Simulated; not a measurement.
**Molecular dynamics of Na₂WO₄**

Input:

```yaml
accuracy: low
crystal:
  lattice:
    - [0.0, 4.610519, 4.610519]
    - [4.610519, 0.0, 4.610519]
    - [4.610519, 4.610519, 0.0]
  atoms:
    - { symbol: Na, position: [0.65303561, 0.59064179, 0.6064319] }
    - { symbol: Na, position: [0.15499706, 0.63455222, 0.60191823] }
    - { symbol: Na, position: [0.60937064, 0.63350013, 0.12747696] }
    - { symbol: Na, position: [0.61983224, 0.11899525, 0.62627095] }
    - { symbol: W, position: [-0.00476564, 0.00311162, 0.01440156] }
    - { symbol: W, position: [0.24922575, 0.24777989, 0.23840432] }
    - { symbol: O, position: [0.90965436, 0.8873435, 0.88692703] }
    - { symbol: O, position: [0.92062978, 0.35711385, 0.32510428] }
    - { symbol: O, position: [0.87383215, 0.88142705, 0.34614204] }
    - { symbol: O, position: [0.3708128, 0.90744637, 0.38643513] }
    - { symbol: O, position: [0.3278375, 0.9297155, 0.88170694] }
    - { symbol: O, position: [0.32273804, 0.37496389, 0.37719341] }
    - { symbol: O, position: [0.88239749, 0.33527727, 0.91940559] }
    - { symbol: O, position: [0.40224954, 0.34852769, 0.89930724] }
basis:
  ecutwfc: 420.0
kpoints:
  mp_grid: { grid: [2, 2, 2] }
hamiltonian:
  xc: pbesol
scf:
  occupations: { method: fermi_dirac, width: 0.05 }
  lower_state_search: "off"
md:
  timestep: 1
  n_steps: 250
  ensemble: nve
  temperature: 650.0
  initial_velocities: maxwell_boltzmann
  seed: 604735
```

Command:

```bash
$ dft run input.yaml --threads 1 --pin off --max-ram 3072MiB --backend cpu --events-out ev --progress --plain --runs-dir out
```

It goes on from the last frame of an earlier run, with new velocities.

Output, in part (step lines):

```
md step     0: t =     0.00 fs  T =   650.0 K  F+E_penalty+E_count = -30912.63269615 eV  E_kin = 1.092247 eV  conserved = -30911.54044916 eV  (11 SCF iters)
md step     1: t =     1.00 fs  T =   663.5 K  F+E_penalty+E_count = -30912.65528831 eV  E_kin = 1.114881 eV  conserved = -30911.54040771 eV  (9 SCF iters)
md step     2: t =     2.00 fs  T =   666.9 K  F+E_penalty+E_count = -30912.66091901 eV  E_kin = 1.120628 eV  conserved = -30911.54029073 eV  (9 SCF iters)
md step     3: t =     3.00 fs  T =   661.0 K  F+E_penalty+E_count = -30912.65083329 eV  E_kin = 1.110703 eV  conserved = -30911.54012993 eV  (8 SCF iters)
md step     4: t =     4.00 fs  T =   647.0 K  F+E_penalty+E_count = -30912.62710323 eV  E_kin = 1.087158 eV  conserved = -30911.53994534 eV  (9 SCF iters)
md step     5: t =     5.00 fs  T =   626.4 K  F+E_penalty+E_count = -30912.59231510 eV  E_kin = 1.052569 eV  conserved = -30911.53974624 eV  (4 SCF iters)
md step     6: t =     6.00 fs  T =   601.0 K  F+E_penalty+E_count = -30912.54941302 eV  E_kin = 1.009878 eV  conserved = -30911.53953480 eV  (4 SCF iters)
md step     7: t =     7.00 fs  T =   572.7 K  F+E_penalty+E_count = -30912.50163484 eV  E_kin = 0.962323 eV  conserved = -30911.53931228 eV  (3 SCF iters)
[... lines left out ...]
md step   249: t =   249.00 fs  T =   578.6 K  F+E_penalty+E_count = -30912.51239033 eV  E_kin = 0.972287 eV  conserved = -30911.54010297 eV  (4 SCF iters)
md step   250: t =   250.00 fs  T =   583.8 K  F+E_penalty+E_count = -30912.52115847 eV  E_kin = 0.980995 eV  conserved = -30911.54016362 eV  (9 SCF iters)
```

The steps, from the saved trajectory:

```csv
time (fs),T (K),potential energy less start (eV),conserved less start (meV/atom)
0.0,650,0.000,0.00
8.0,544,0.180,0.10
16.0,493,0.266,0.13
24.0,666,-0.028,-0.02
32.0,333,0.535,0.21
40.0,538,0.188,-0.02
48.0,409,0.406,0.11
56.0,365,0.480,0.12
64.0,569,0.136,0.05
72.0,479,0.289,0.11
80.0,581,0.116,0.01
88.0,525,0.212,0.10
96.0,467,0.308,0.09
104.0,525,0.211,0.10
112.0,582,0.114,0.04
120.0,500,0.254,0.09
128.0,559,0.153,0.07
136.0,507,0.241,0.07
144.0,508,0.240,0.12
152.0,655,-0.009,0.00
160.0,410,0.406,0.16
168.0,584,0.111,0.02
176.0,454,0.330,0.10
184.0,481,0.284,0.08
192.0,586,0.107,0.03
200.0,387,0.444,0.16
208.0,604,0.077,0.01
216.0,448,0.341,0.12
224.0,471,0.301,0.06
232.0,529,0.204,0.07
240.0,459,0.322,0.10
248.0,567,0.140,0.04
```

The run went to its last step. The conserved energy stayed within 0.22 meV per atom of its start (net change 0.02 meV per atom), so the integration is sound. A run of 0.25 ps of so small a system gives no equilibrium averages. Limits of this set-up: coarse k mesh, low accuracy level.

Mean squared displacements from the first frame to the last, about the centre of mass: Na 0.10 Å², W 0.03 Å², O 0.06 Å².

Last frame:

```xyz
14
Lattice="0.0000 4.6105 4.6105 4.6105 0.0000 4.6105 4.6105 4.6105 0.0000" Properties=species:S:1:pos:R:3
Na 5.596 5.510 5.680
Na 5.845 3.658 3.304
Na 3.222 3.330 5.619
Na 3.326 5.615 3.446
W -0.028 -0.026 0.058
W 2.380 2.360 2.269
O 8.088 8.241 8.310
O 3.346 5.804 5.967
O 5.624 5.538 8.216
O 5.852 3.338 5.921
O 8.257 5.739 5.665
O 3.436 3.528 3.264
O 5.561 8.121 5.647
O 6.046 5.940 3.424
```

The run took 12 min on 1 thread of Intel(R) Xeon(R) Platinum 8488C (Sapphire Rapids), with other jobs on the host, peak memory 0.58 GiB.
